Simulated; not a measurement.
# SmO3: one candidate of a structure search

Aim: relax a trial structure of SmO3 and see where it ends.

Computed with an electronic-structure code (DFT PBE, scalar-relativistic, plane waves, PAW; 4f electrons in the core of a trivalent norm-conserving potential, unless a step's input says otherwise).

**1. The starting structure**

The structure is hexagonal, space group P-6m2 (No. 187). Conventional cell: a = 2.866 Å, b = 2.866 Å, c = 9.031 Å, α = 90.00°, β = 90.00°, γ = 120.00°. Around Sm (site symmetry -6m2) lie 6 O at 2.75 Å and 6 Sm at 2.87 Å. Around O (site symmetry -6m2) lie 12 O at 2.85 to 2.87 Å. O (site symmetry 3m) has 3 Sm at 2.75 Å as nearest neighbours.

As a file:

```xyz
4
Lattice="2.8657 0.0000 0.0000 -1.4329 2.4818 0.0000 0.0000 0.0000 9.0309" Properties=species:S:1:pos:R:3 pbc="T T T"
Sm    0.0000    1.6545    4.5154
O     0.0000    1.6545    0.0000
O     1.4329    0.8273    6.7069
O     1.4329    0.8273    2.3240
```

A structure generator made this guess: species swapped into a database cell of Mg3Cd (P-6m2, No. 187), with O on the Mg sites and Sm on the Cd sites. The dimensions are guesses.

**2. The guess as it stands, on a coarse mesh**

input.yaml

```yaml
crystal:
  lattice:
    - [2.86571635, 0.0, 0.0]
    - [-1.43285818, 2.48178316, 0.0]
    - [0.0, 0.0, 9.03087044]
  atoms:
    - { symbol: Sm, position: [0.33333333, 0.66666667, 0.5] }
    - { symbol: O, position: [0.33333333, 0.66666667, 0.0] }
    - { symbol: O, position: [0.66666667, 0.33333333, 0.74266124] }
    - { symbol: O, position: [0.66666667, 0.33333333, 0.25733876] }
basis:
  ecutwfc: 690
kpoints:
  mp_grid: { grid: [6, 6, 2] }
hamiltonian:
  xc: pbe
  pseudopotentials:
    kind: paw
    paw: { Sm: "pseudopotentials/pbe/nc/lanthanide_3plus/Sm.nc.paw" }
scf:
  occupations: { method: gaussian, width: 0.1 }
  lower_state_search: "off"
output:
  forces: true
  stress: true
  eigenvalues: true
```

The run is started by

```sh
dft run input.yaml --threads 1 --pin off --max-ram 2560MiB --backend cpu --events-out ev --progress --plain --runs-dir out
```

What it wrote, shortened:

```text
[...]
SCF converged after 20 iterations
Free energy (F): -2779.264920 eV
[...]
E sigma→0 (E₀):  -2779.236067 eV
Entropy (-TS):   -0.057706 eV (-14.426 meV/atom)
Fermi energy:    4.418529 eV
[...]
--- Forces (eV/Å), atoms counted from 1 ---
  atom   1  Sm     0.00000000    -0.00000000     0.00000000
  atom   2  O     -0.00000000     0.00000000     0.00000000
  atom   3  O      0.00000000     0.00000000    -3.08128078
  atom   4  O      0.00000000     0.00000000     3.08128078
[...]
--- Stress (GPa, compression-positive) ---
       11.657769       0.000000       0.000000
        0.000000      11.657769       0.000000
        0.000000       0.000000     -40.232783
  P = ⅓ Tr σ = -5.6391 GPa (-56.391 kbar)
--- Band table (eV; the first three rows and the last of 14) ---
  k-point 0: bands = ["-36.7754", "-16.0448", "-13.8997", "-13.8997", "-11.9700", "-11.3296", "-11.2749", "1.6899", "2.4022", "3.6604", "4.4957", "4.7069", "4.7069", "4.8415", "4.8415", "4.9870", "4.9870", "7.0750", "7.0750"]
[...]
```

Wall time 3.1 s (1 thread of AMD EPYC 9R45 (Zen 5), shared host); peak memory 0.32 GiB.

From the probe: pressure -5.6 GPa, largest force 3.08 eV/Å, gap on this mesh none (metal). A guess like this is first relaxed loosely on the coarse mesh.

(Continued in part 2 of 4.)
